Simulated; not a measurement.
# ZnPb2N2: which structure is lowest

2 trial structures of ZnPb2N2 are relaxed, then compared.

Computed with an electronic-structure code (DFT PBE, scalar-relativistic, plane waves, PAW, unless a step's input says otherwise).

1 further run of the same task is left out (it didn't finish).

## Step 1: The system as given

The structure is trigonal, space group P-3m1 (No. 164). The conventional cell has a = 3.674 Å, b = 3.674 Å, c = 9.267 Å, α = 90.00°, β = 90.00°, γ = 120.00°. Around Zn (site symmetry -3m) lie 2 N at 1.84 Å. Pb (site symmetry 3m) is surrounded by 3 N at 2.37 Å. Around N (site symmetry 3m) lie 1 Zn at 1.84 Å and 3 Pb at 2.37 Å.

Structure file:

```cif
data_structure
_symmetry_space_group_name_H-M 'P 1'
_symmetry_Int_Tables_number 1
_cell_length_a 3.6736
_cell_length_b 3.6736
_cell_length_c 9.2672
_cell_angle_alpha 90.000
_cell_angle_beta 90.000
_cell_angle_gamma 120.000
_cell_volume 108.31
loop_
_atom_site_label
_atom_site_type_symbol
_atom_site_fract_x
_atom_site_fract_y
_atom_site_fract_z
_atom_site_occupancy
Zn1 Zn 0.00000 0.00000 0.50000 1
Pb1 Pb 0.66667 0.33333 0.18693 1
Pb2 Pb 0.33333 0.66667 0.81307 1
N1 N 0.00000 0.00000 0.69832 1
N2 N 0.00000 0.00000 0.30168 1
```

This is candidate A: structure listed in a database for this formula (P-3m1, No. 164).

## Step 2: A first look at the start (candidate A)

Input file input.yaml:

```yaml
crystal:
  lattice:
    - [3.6736464919, 0.0, 0.0]
    - [-1.836823246, 3.1814711865, 0.0]
    - [0.0, 0.0, 9.2671568129]
  atoms:
    - { symbol: Zn, position: [0.0, 0.0, 0.5] }
    - { symbol: Pb, position: [0.66666667, 0.33333333, 0.186933] }
    - { symbol: Pb, position: [0.33333333, 0.66666667, 0.813067] }
    - { symbol: "N", position: [0.0, 0.0, 0.698319] }
    - { symbol: "N", position: [0.0, 0.0, 0.301681] }
basis:
  ecutwfc: 420
kpoints:
  mp_grid: { grid: [6, 6, 2] }
hamiltonian:
  xc: pbe
scf:
  occupations: { method: gaussian, width: 0.1 }
  lower_state_search: "off"
output:
  forces: true
  stress: true
  eigenvalues: true
```

The run is started by

```sh
> dft run input.yaml --threads 1 --pin off --max-ram 2560MiB --backend cpu --events-out ev --progress --plain --runs-dir out
```

Standard output (excerpt; [...] marks lines left out):

```text
Warning: RAYON_NUM_THREADS=1 ignored (pool sized by the plan → 1); use --threads N
[...]
Pseudopotentials: kind: paw
Pseudopotential: Zn, paw, valence charge 12, recommended cutoff 420 eV (normal), Zn.paw
Pseudopotential: Pb, paw, valence charge 14, recommended cutoff 420 eV (normal), Pb.paw
Pseudopotential: N, paw, valence charge 5, recommended cutoff 420 eV (normal), N.paw
Functional definition: PBE
[...]
Crystal: 5 atoms, lattice volume = 108.311 Å³
Basis set: ecut = 420 eV, 2107 PW (Γ), exchange–correlation on 50×50×128 points (8 copies of the dense FFT grid, shifted against one another)
Bands: 30, of which v1, the nominal top of the filled ones, is band 25 counted from 1 (24 counted from 0)
Symmetry: 12 space group operations
[...]
SCF converged after 8 iterations
Free energy (F): -27898.050184 eV
[...]
E sigma→0 (E₀):  -27898.050184 eV
Entropy (-TS):   -0.000000 eV (-0.000 meV/atom)
Fermi energy:    7.838797 eV
[...]
--- Forces (eV/Å), atoms counted from 1 ---
  atom   1  Zn     0.00000000    -0.00000000     0.00000000
  atom   2  Pb     0.00000000     0.00000000     0.03803115
  atom   3  Pb     0.00000000    -0.00000000    -0.03803115
  atom   4  N     -0.00000000     0.00000000    -0.10712077
  atom   5  N      0.00000000    -0.00000000     0.10712077
[...]
--- Stress (GPa, compression-positive) ---
       -0.070001       0.000000       0.000000
        0.000000      -0.070001      -0.000000
        0.000000       0.000000      -0.883264
  P = ⅓ Tr σ = -0.3411 GPa (-3.411 kbar)
--- Band table (eV; the first three rows and the last of 14) ---
[...]
```

It took 4.6 s on 1 thread of Intel Xeon Platinum 8375C at 2.90GHz (Ice Lake), shared host; peak memory 0.44 GiB.

From the probe: pressure -0.3 GPa, largest force 0.11 eV/Å, gap on this mesh 0.68 eV. By this gap the next run takes a mesh of 12×12×4 and a smearing of 0.02 eV.

## Step 3: Full relaxation (candidate A)

Changes to input.yaml since step 2:

```diff
@@ -14,3 +14,3 @@
 kpoints:
-  mp_grid: { grid: [6, 6, 2] }
+  mp_grid: { grid: [12, 12, 4] }
 hamiltonian:
@@ -18,4 +18,3 @@
 scf:
-  occupations: { method: gaussian, width: 0.1 }
-  lower_state_search: "off"
+  occupations: { method: gaussian, width: 0.02 }
 output:
@@ -24 +23,6 @@
   eigenvalues: true
+relax:
+  adjacent_minimum: "off"
+  f_tol: 0.01
+  max_steps: 80
+  cell: { stress_tol: 0.05 }
```

The run is started by

```sh
> dft run input.yaml --threads 1 --pin off --max-ram 2560MiB --backend cpu --events-out ev --progress --plain --runs-dir out
```

Standard output:

```text
Warning: RAYON_NUM_THREADS=1 ignored (pool sized by the plan → 1); use --threads N
Engine: dft, x86_64-unknown-linux-gnu
[... 5 set-up lines as earlier in the session ...]
  parameter kappa = 0.804
  parameter beta = 0.06672455060314922
  exchange = pbe_x(kappa = kappa, mu = beta*pi^2/3)
  correlation = pbe_c(beta = beta)
Crystal: 5 atoms, lattice volume = 108.311 Å³
Basis set: ecut = 420 eV, 2107 PW (Γ), exchange–correlation on 50×50×128 points (8 copies of the dense FFT grid, shifted against one another)
Bands: 30, of which v1, the nominal top of the filled ones, is band 25 counted from 1 (24 counted from 0)
[... 1 set-up line as earlier in the session ...]
Space group: P-3m1 (ITA 164), of the structure as read, at distance tolerance 4.8e-5 Å
k-points: 69 of 576
Non-local potential: Zn, projectors of the file, l = 0: 2, l = 1: 2, l = 2: 3, l = 3: 1
Non-local potential: Pb, projectors of the file, l = 0: 2, l = 1: 2, l = 2: 2, l = 3: 2
Non-local potential: N, projectors of the file, l = 0: 2, l = 1: 2, l = 2: 1
PAW form: soft (Blöchl's): semilocal exchange-correlation on the pseudo side does not see the compensation charge
PAW one-centre angular grid: Zn, 590 points (default); XC on 64 Gauss nodes
PAW one-centre angular grid: Pb, 590 points (default); XC on 64 Gauss nodes
PAW one-centre angular grid: N, 110 points (default); XC on 64 Gauss nodes
Initial density: superposition of atomic densities (neutral atoms: chi_scale 0, normalization atom), corrected by the library's trained network
Initial wavefunctions: pseudopotential atomic-orbital guess
Functional: x = pbe(κ = 0.804, μ = 0.2195149727645171), c = pbe(β = 0.06672455060314922)
SCF iter   1: F=—  HF=-27898.050219 eV  |F-HF|=—  |Δ(HF+E_count)|=         —  Δρ=1.93e-3  dr2=8.35e-3  ethr=1.77e-3  ⟨swp⟩=7.4  Hψ=9849  notcnv=0
preconditioner: auto → Resta (q_TF=auto, 2.399 Å⁻¹)  ε∞=4.5  [insulator: Δε(μ)=0.691 eV  Ē_g=13.442 eV  σ=0.020 eV  W_gap=1.00  n_scr=36 (ndim 8)  ℏωp=25.2 eV  f_vac=0.018  D(μ)=0.00/eV (n_scr^D=0)  ε∞_Penn≈4.5]
SCF iter   2: F=—  HF=-27898.050697 eV  |F-HF|=—  |Δ(HF+E_count)|=   4.79e-4  Δρ=1.14e-3  dr2=1.27e-3  ethr=1.67e-5  ⟨swp⟩=2.4  Hψ=3951  notcnv=0  defer=69
SCF iter   3: F=—  HF=-27898.051030 eV  |F-HF|=—  |Δ(HF+E_count)|=   3.32e-4  Δρ=6.79e-4  dr2=5.71e-4  ethr=2.53e-6  ⟨swp⟩=2.0  Hψ=3120  notcnv=0  defer=69
SCF iter   4: F=—  HF=-27898.051073 eV  |F-HF|=—  |Δ(HF+E_count)|=   4.27e-5  Δρ=2.24e-4  dr2=7.45e-5  ethr=1.14e-6  ⟨swp⟩=2.0  Hψ=2948  notcnv=0  defer=69
SCF iter   5: F=—  HF=-27898.051093 eV  |F-HF|=—  |Δ(HF+E_count)|=   2.09e-5  Δρ=9.40e-5  dr2=9.96e-6  ethr=1.49e-7  ⟨swp⟩=2.0  Hψ=2978  notcnv=0  defer=69
SCF iter   6: F=—  HF=-27898.051098 eV  |F-HF|=—  |Δ(HF+E_count)|=   4.09e-6  Δρ=5.81e-5  dr2=3.92e-6  ethr=1.99e-8  ⟨swp⟩=2.0  Hψ=2983  notcnv=0  defer=69
SCF iter   7: F=—  HF=-27898.051099 eV  |F-HF|=—  |Δ(HF+E_count)|=   1.30e-6  Δρ=1.27e-5  dr2=1.91e-7  ethr=7.84e-9  ⟨swp⟩=2.0  Hψ=2433  notcnv=0  defer=69
SCF iter   8: F=-27898.051099 eV  HF=-27898.051099 eV  |F-HF|=1.67e-8  |Δ(HF+E_count)|=   2.17e-7  Δρ=3.28e-6  dr2=1.20e-8  ethr=2.00e-10  ⟨swp⟩=9.3  Hψ=9221  notcnv=0
SCF 1 converged in 8 iterations: F = -27898.051099 eV  dr2 = 1.20e-8
relax step   1: F+E_penalty+E_count = -27898.05109903 eV  Δ(F+E_penalty+E_count) = +0.000e0 eV  max|allowed force component| = 1.136e-1 eV/Å  Δτ_max = 0.0000 Å  P = -0.299 GPa  Ω = 108.311 Å³  (8 SCF iters, dr2 threshold 1.00e-7 eV, accepted)
Crystal: 5 atoms, lattice volume = 108.904 Å³
Initial density: handed on by an earlier stage of this run
Initial wavefunctions: those handed on with the density
iter 1 solved again at ethr=2.15e-6 eV; its pass at ethr=3.10e-3 eV (dr2=1.08e-3 eV) is discarded
SCF iter   1: F=—  HF=-27898.050539 eV  |F-HF|=—  |Δ(HF+E_count)|=         —  Δρ=1.21e-3  dr2=1.26e-3  ethr=2.15e-6  ⟨swp⟩=2.7  Hψ=11993  notcnv=0
preconditioner: auto → Resta (q_TF=auto, 2.396 Å⁻¹)  ε∞=4.5  [insulator: Δε(μ)=0.682 eV  Ē_g=13.467 eV  σ=0.020 eV  W_gap=1.00  n_scr=36 (ndim 8)  ℏωp=25.2 eV  f_vac=0.020  D(μ)=0.00/eV (n_scr^D=0)  ε∞_Penn≈4.5]
SCF iter   2: F=—  HF=-27898.050360 eV  |F-HF|=—  |Δ(HF+E_count)|=   1.79e-4  Δρ=6.78e-4  dr2=3.59e-4  ethr=2.15e-6  ⟨swp⟩=2.7  Hψ=3798  notcnv=0
SCF iter   3: F=—  HF=-27898.050400 eV  |F-HF|=—  |Δ(HF+E_count)|=   4.03e-5  Δρ=3.50e-4  dr2=8.11e-5  ethr=7.18e-7  ⟨swp⟩=2.1  Hψ=3081  notcnv=0
SCF iter   4: F=—  HF=-27898.050375 eV  |F-HF|=—  |Δ(HF+E_count)|=   2.53e-5  Δρ=1.12e-4  dr2=1.11e-5  ethr=1.62e-7  ⟨swp⟩=2.0  Hψ=3065  notcnv=0
SCF iter   5: F=—  HF=-27898.050375 eV  |F-HF|=—  |Δ(HF+E_count)|=   2.64e-7  Δρ=3.25e-5  dr2=1.24e-6  ethr=2.22e-8  ⟨swp⟩=2.0  Hψ=2847  notcnv=0
SCF iter   6: F=—  HF=-27898.050376 eV  |F-HF|=—  |Δ(HF+E_count)|=   1.04e-6  Δρ=2.11e-5  dr2=6.21e-7  ethr=1.00e-9  ⟨swp⟩=6.4  Hψ=9440  notcnv=0
SCF iter   7: F=-27898.050376 eV  HF=-27898.050376 eV  |F-HF|=7.42e-9  |Δ(HF+E_count)|=   2.01e-8  Δρ=5.19e-6  dr2=3.68e-8  ethr=1.00e-9  ⟨swp⟩=5.1  Hψ=7015  notcnv=0
SCF 2 converged in 7 iterations: F = -27898.050376 eV  dr2 = 3.68e-8
relax step   2: F+E_penalty+E_count = -27898.05037573 eV  Δ(F+E_penalty+E_count) = +7.233e-4 eV  max|allowed force component| = 1.376e-1 eV/Å  Δτ_max = 0.0255 Å  P = -0.033 GPa  Ω = 108.904 Å³  energy of the carried Pulay correction = -7.238e-4 eV  (7 SCF iters, dr2 threshold 5.00e-7 eV, accepted)
Crystal: 5 atoms, lattice volume = 108.488 Å³
iter 1 solved again at ethr=6.02e-7 eV; its pass at ethr=3.10e-3 eV (dr2=3.01e-4 eV) is discarded
SCF iter   1: F=—  HF=-27898.052049 eV  |F-HF|=—  |Δ(HF+E_count)|=         —  Δρ=5.36e-4  dr2=3.81e-4  ethr=6.02e-7  ⟨swp⟩=2.6  Hψ=11845  notcnv=0
preconditioner: auto → Resta (q_TF=auto, 2.398 Å⁻¹)  ε∞=4.5  [insulator: Δε(μ)=0.687 eV  Ē_g=13.457 eV  σ=0.020 eV  W_gap=1.00  n_scr=36 (ndim 8)  ℏωp=25.2 eV  f_vac=0.018  D(μ)=0.00/eV (n_scr^D=0)  ε∞_Penn≈4.5]
SCF iter   2: F=—  HF=-27898.052008 eV  |F-HF|=—  |Δ(HF+E_count)|=   4.12e-5  Δρ=3.56e-4  dr2=8.61e-5  ethr=6.02e-7  ⟨swp⟩=2.7  Hψ=3284  notcnv=0
SCF iter   3: F=—  HF=-27898.052005 eV  |F-HF|=—  |Δ(HF+E_count)|=   3.61e-6  Δρ=1.54e-4  dr2=2.97e-5  ethr=1.72e-7  ⟨swp⟩=2.0  Hψ=2685  notcnv=0
SCF iter   4: F=—  HF=-27898.052004 eV  |F-HF|=—  |Δ(HF+E_count)|=   9.31e-7  Δρ=4.54e-5  dr2=2.65e-6  ethr=5.94e-8  ⟨swp⟩=2.2  Hψ=2729  notcnv=0
SCF iter   5: F=-27898.052004 eV  HF=-27898.052004 eV  |F-HF|=6.36e-8  |Δ(HF+E_count)|=   4.62e-7  Δρ=1.41e-5  dr2=2.02e-7  ethr=1.00e-9  ⟨swp⟩=4.0  Hψ=9438  notcnv=0
SCF 3 converged in 5 iterations: F = -27898.052004 eV  dr2 = 2.02e-7
relax step   3: F+E_penalty+E_count = -27898.05200423 eV  Δ(F+E_penalty+E_count) = -1.629e-3 eV  max|allowed force component| = 6.887e-2 eV/Å  Δτ_max = 0.0127 Å  P = -0.079 GPa  Ω = 108.488 Å³  energy of the carried Pulay correction = -2.169e-4 eV  (5 SCF iters, dr2 threshold 5.00e-7 eV, accepted)
Crystal: 5 atoms, lattice volume = 108.481 Å³
iter 1 solved again at ethr=2.69e-7 eV; its pass at ethr=3.10e-3 eV (dr2=1.35e-4 eV) is discarded
SCF iter   1: F=—  HF=-27898.052230 eV  |F-HF|=—  |Δ(HF+E_count)|=         —  Δρ=3.65e-4  dr2=1.14e-4  ethr=2.69e-7  ⟨swp⟩=2.5  Hψ=11567  notcnv=0
preconditioner: auto → Resta (q_TF=auto, 2.398 Å⁻¹)  ε∞=4.5  [insulator: Δε(μ)=0.696 eV  Ē_g=13.465 eV  σ=0.020 eV  W_gap=1.00  n_scr=36 (ndim 8)  ℏωp=25.2 eV  f_vac=0.018  D(μ)=0.00/eV (n_scr^D=0)  ε∞_Penn≈4.5]
SCF iter   2: F=—  HF=-27898.052256 eV  |F-HF|=—  |Δ(HF+E_count)|=   2.64e-5  Δρ=1.64e-4  dr2=2.85e-5  ethr=2.29e-7  ⟨swp⟩=2.3  Hψ=3027  notcnv=0
SCF iter   3: F=—  HF=-27898.052253 eV  |F-HF|=—  |Δ(HF+E_count)|=   3.42e-6  Δρ=1.02e-4  dr2=7.83e-6  ethr=5.70e-8  ⟨swp⟩=2.3  Hψ=2858  notcnv=0
SCF iter   4: F=—  HF=-27898.052252 eV  |F-HF|=—  |Δ(HF+E_count)|=   5.65e-7  Δρ=2.60e-5  dr2=4.80e-7  ethr=1.57e-8  ⟨swp⟩=2.0  Hψ=3073  notcnv=0
SCF iter   5: F=-27898.052252 eV  HF=-27898.052252 eV  |F-HF|=1.40e-7  |Δ(HF+E_count)|=   3.14e-8  Δρ=1.26e-5  dr2=1.49e-7  ethr=5.93e-10  ⟨swp⟩=6.0  Hψ=9008  notcnv=0
SCF 4 converged in 5 iterations: F = -27898.052252 eV  dr2 = 1.49e-7
relax step   4: F+E_penalty+E_count = -27898.05225188 eV  Δ(F+E_penalty+E_count) = -2.477e-4 eV  max|allowed force component| = 2.508e-3 eV/Å  Δτ_max = 0.0053 Å  P = -0.018 GPa  Ω = 108.481 Å³  energy of the carried Pulay correction = -2.077e-4 eV  (5 SCF iters, dr2 threshold 2.96e-7 eV, accepted)
Initial wavefunctions: pseudopotential atomic-orbital guess (no wavefunctions were taken with the density)
iter 1 solved again at ethr=1.72e-7 eV; its pass at ethr=3.10e-3 eV (dr2=8.58e-5 eV) is discarded
SCF iter   1: F=—  HF=-27898.052309 eV  |F-HF|=—  |Δ(HF+E_count)|=         —  Δρ=7.83e-5  dr2=2.81e-7  ethr=1.72e-7  ⟨swp⟩=3.3  Hψ=15450  notcnv=0
preconditioner: auto → Resta (q_TF=auto, 2.398 Å⁻¹)  ε∞=4.5  [insulator: Δε(μ)=0.694 eV  Ē_g=13.465 eV  σ=0.020 eV  W_gap=1.00  n_scr=36 (ndim 8)  ℏωp=25.2 eV  f_vac=0.018  D(μ)=0.00/eV (n_scr^D=0)  ε∞_Penn≈4.5]
SCF iter   2: F=—  HF=-27898.052460 eV  |F-HF|=—  |Δ(HF+E_count)|=   1.51e-4  Δρ=4.01e-5  dr2=9.99e-8  ethr=5.63e-10  ⟨swp⟩=2.6  Hψ=3904  notcnv=0
SCF iter   3: F=—  HF=-27898.052489 eV  |F-HF|=—  |Δ(HF+E_count)|=   2.83e-5  Δρ=1.96e-5  dr2=2.69e-8  ethr=2.00e-10  ⟨swp⟩=2.0  Hψ=2868  notcnv=0
SCF iter   4: F=—  HF=-27898.052497 eV  |F-HF|=—  |Δ(HF+E_count)|=   8.78e-6  Δρ=1.78e-6  dr2=3.59e-9  ethr=5.39e-11  ⟨swp⟩=2.0  Hψ=3052  notcnv=0
SCF iter   5: F=—  HF=-27898.052497 eV  |F-HF|=—  |Δ(HF+E_count)|=   2.79e-8  Δρ=1.38e-6  dr2=7.22e-10  ethr=7.18e-12  ⟨swp⟩=2.0  Hψ=2893  notcnv=0
SCF iter   6: F=—  HF=-27898.052497 eV  |F-HF|=—  |Δ(HF+E_count)|=   3.21e-8  Δρ=3.08e-7  dr2=1.49e-10  ethr=1.44e-12  ⟨swp⟩=2.0  Hψ=2938  notcnv=0
SCF iter   7: F=-27898.052497 eV  HF=-27898.052497 eV  |F-HF|=7.28e-12  |Δ(HF+E_count)|=  5.86e-10  Δρ=1.45e-7  dr2=2.87e-11  ethr=1.00e-12  ⟨swp⟩=5.2  Hψ=7674  notcnv=0
SCF 5 converged in 7 iterations: F = -27898.052497 eV  dr2 = 2.87e-11
relax step   5: F+E_penalty+E_count = -27898.05249737 eV  Δ(F+E_penalty+E_count) = -2.455e-4 eV  max|allowed force component| = 2.498e-3 eV/Å  Δτ_max = 0.0000 Å  P = -0.015 GPa  Ω = 108.481 Å³  stress off target by 1.65e-2 GPa  SCF on the basis re-selected at this cell (its energy is not comparable with the rows above)  (7 SCF iters)
basis re-selected at this cell: Δ(F+E_penalty+E_count) = -2.455e-4 eV, ΔP = +0.003 GPa vs the last step (what re-selecting the basis moved, of the pressure what is left beyond the Pulay correction that the steps carried, after the strain that the cell walked since its last selection, with what the two solves' SCF thresholds leave and, on support functions, any second-order correction that the steps lacked; it is no measure of the basis error at this ecutwfc). This SCF's stress stands 1.65e-2 GPa from its target on what of the cell is left free (relax.cell.stress_tol is 5.00e-2 GPa) and its largest allowed force component is 2.50e-3 eV/Å (relax.f_tol is 1.00e-2 eV/Å): within both
SCF converged after 7 iterations
Free energy (F): -27898.052497 eV
Harris-Foulkes:  -27898.052497 eV  (|F-HF|=7.28e-12)
Internal energy: -27898.052497 eV  (E = F + TS)
E sigma→0 (E₀):  -27898.052497 eV
Fermi energy:    7.798607 eV
--- Per-component energies (eV) ---
  E_band       = -124.535868
  E_kinetic    = 962.680604
  E_local      = -4863.287712  (includes V_loc(G=0)·N_el)
  E_nonlocal   = 1402.459636
  E_hartree    = 1968.873854
  E_xc         = -696.603849
  E_vxc        = -466.403591  (∫ρ·V_xc dr)
  E_paw        = -22889.524317  (= ΣΔE_a)
  E_vpaw       = -1097.732342  (= ΣTr[D̂ρ^β])
  E_aug_tail   = -0.000099  (compensation charges beyond the density's cutoff)
  E_ewald      = -3782.650614
  E_smearing   = -0.000000  (= −TS)
  E_closure    = 0.000000  (closes the sum)
  Σ components = -27898.052497   (vs F -27898.052497, Δ=0.00e0)
--- Forces (eV/Å), atoms counted from 1 ---
  atom   1  Zn    -0.00000000     0.00000000     0.00000000
  atom   2  Pb     0.00000000     0.00000000     0.00233180
  atom   3  Pb    -0.00000000    -0.00000000    -0.00233180
  atom   4  N      0.00000000     0.00000000     0.00249750
  atom   5  N     -0.00000000    -0.00000000    -0.00249750
  max |Σ_I F_I| component: 2.04e-16 eV/Å
--- Stress (GPa, compression-positive) ---
       -0.016456      -0.000000      -0.000000
       -0.000000      -0.016456      -0.000000
       -0.000000      -0.000000      -0.012769
  P = ⅓ Tr σ = -0.0152 GPa (-0.152 kbar)
--- Band table (eV; the first three rows and the last of 69) ---
  k-point 0: bands = ["-8.7861", "-8.7794", "-8.7470", "-8.7470", "-8.7439", "-8.7439", "-8.6007", "-8.6007", "-8.5907", "-8.5907", "-7.0710", "-6.6328", "-1.0943", "0.8036", "0.8036", "0.8350", "0.8589", "0.8589", "1.2651", "3.9840", "6.2784", "6.2784", "6.6168", "6.7706", "6.7706", "8.1452", "10.8763", "11.4782", "13.9773", "13.9773"]
  k-point 1: bands = ["-8.7852", "-8.7805", "-8.7469", "-8.7469", "-8.7440", "-8.7440", "-8.6007", "-8.6007", "-8.5908", "-8.5908", "-7.0527", "-6.6570", "-0.9298", "0.3490", "0.8037", "0.8037", "0.8589", "0.8589", "1.5358", "4.2058", "6.2750", "6.2750", "6.3541", "6.7740", "6.7740", "8.2168", "10.7592", "11.7111", "13.9587", "13.9587"]
  k-point 2: bands = ["-8.7832", "-8.7827", "-8.7468", "-8.7468", "-8.7441", "-8.7441", "-8.6006", "-8.6006", "-8.5909", "-8.5909", "-7.0320", "-6.6835", "-0.6385", "-0.1189", "0.8037", "0.8037", "0.8589", "0.8589", "1.6620", "4.4799", "6.0528", "6.2719", "6.2719", "6.7781", "6.7781", "8.2747", "10.6841", "11.9117", "13.9418", "13.9418"]
  k-point 68: bands = ["-9.0636", "-9.0437", "-8.6874", "-8.6874", "-8.6421", "-8.6211", "-8.6211", "-8.6202", "-8.5853", "-8.5853", "-5.5746", "-5.0367", "-0.1163", "-0.1163", "0.6660", "0.8613", "0.8613", "0.9641", "0.9641", "3.9814", "3.9814", "4.2893", "4.5606", "6.7328", "6.7328", "9.7839", "9.7839", "10.5461", "11.5709", "11.6282"]
--- Relaxed structure (4 steps of the walk, 4 accepted, 1 SCFs on fresh bases) ---
  F+E_penalty+E_count = -27898.05249737 eV   max|allowed force component| = 2.498e-3 eV/Å   (the final SCF, on the basis selected at the relaxed cell)
  cell:  # Å, volume = 108.4806 Å³
    - [3.672028815793578, 2.885481424101365e-11, 9.464433466839944e-19]
    - [-1.8360144079217782, 3.1800702378913006, -4.732216733419976e-19]
    - [2.38750215286027e-18, 1.876364618819484e-29, 9.289861192847342]
  atoms:
    - { symbol: Zn, position: [3.851859888774472e-34, 2.4214331435855095e-35, 0.5] }
    - { symbol: Pb, position: [0.6666666666666667, 0.3333333333333333, 0.18859466860617702] }
    - { symbol: Pb, position: [0.3333333333333333, 0.6666666666666665, 0.8114053313938229] }
    - { symbol: N, position: [-4.43742411089373e-19, 4.3122380080146895e-33, 0.6969468480997775] }
    - { symbol: N, position: [4.437424110893731e-19, -4.243630735603819e-33, 0.3030531519002225] }
```

Wall time 60 s (1 thread of Intel Xeon Platinum 8375C at 2.90GHz (Ice Lake), shared host); peak memory 0.56 GiB.

Relaxation path:

| step | energy from step 1 (eV/cell) | largest force component (eV/Å) | pressure (GPa) | volume (Å³) |
| --- | --- | --- | --- | --- |
| 1 | 0.0000 | 0.1136 | -0.30 | 108.31 |
| 2 | 0.0007 | 0.1376 | -0.03 | 108.90 |
| 3 | -0.0009 | 0.0689 | -0.08 | 108.49 |
| 4 | -0.0012 | 0.0025 | -0.02 | 108.48 |
| 5 | -0.0014 | 0.0025 | -0.02 | 108.48 |

Step 1 is the start. Step 5 repeats the geometry before it on a plane-wave basis chosen anew for that cell, so its energy need not be comparable with the rows above.

|  | before | after | change |
| --- | --- | --- | --- |
| a (Å) | 3.674 | 3.672 | 0.0 % |
| b (Å) | 3.674 | 3.672 | 0.0 % |
| c (Å) | 9.267 | 9.290 | +0.2 % |
| volume (Å³/atom) | 21.66 | 21.70 | +0.2 % |
| shortest distance (Å) | 1.838 | 1.830 | -0.4 % |
| space group (0.01 Å) | P-3m1 | P-3m1 | same |

The run keeps the 12 symmetry operations of the start, so it could not have lowered the symmetry.

## Step 4: Candidate B: structure listed in a database for this formula (Pmmn, No. 59)

Symmetry: Pmmn, No. 59, orthorhombic system. The conventional cell has a = 3.647 Å, b = 11.482 Å, c = 6.608 Å, α = 90.00°, β = 90.00°, γ = 90.00°. Zn (site symmetry mm2) is surrounded by 2 N at 1.83 Å. Pb (site symmetry m) is surrounded by 3 N at 2.34 to 2.38 Å. Around N (site symmetry m) lie 1 Zn at 1.83 Å and 3 Pb at 2.34 to 2.38 Å.

```xyz
10
Lattice="3.6467 0.0000 0.0000 0.0000 11.4822 0.0000 0.0000 0.0000 6.6078" Properties=species:S:1:pos:R:3 pbc="T T T"
Zn    1.8234    5.7411    4.0842
Zn    0.0000    0.0000    2.5236
Pb    1.8234    8.4556    1.7755
Pb    1.8234    3.0267    1.7755
Pb    0.0000    8.7678    4.8324
Pb    0.0000    2.7145    4.8324
N     1.8234    3.9113    3.9834
N     1.8234    7.5709    3.9834
N     0.0000    1.8298    2.6244
N     0.0000    9.6524    2.6244
```

[end of part 1 of 4]
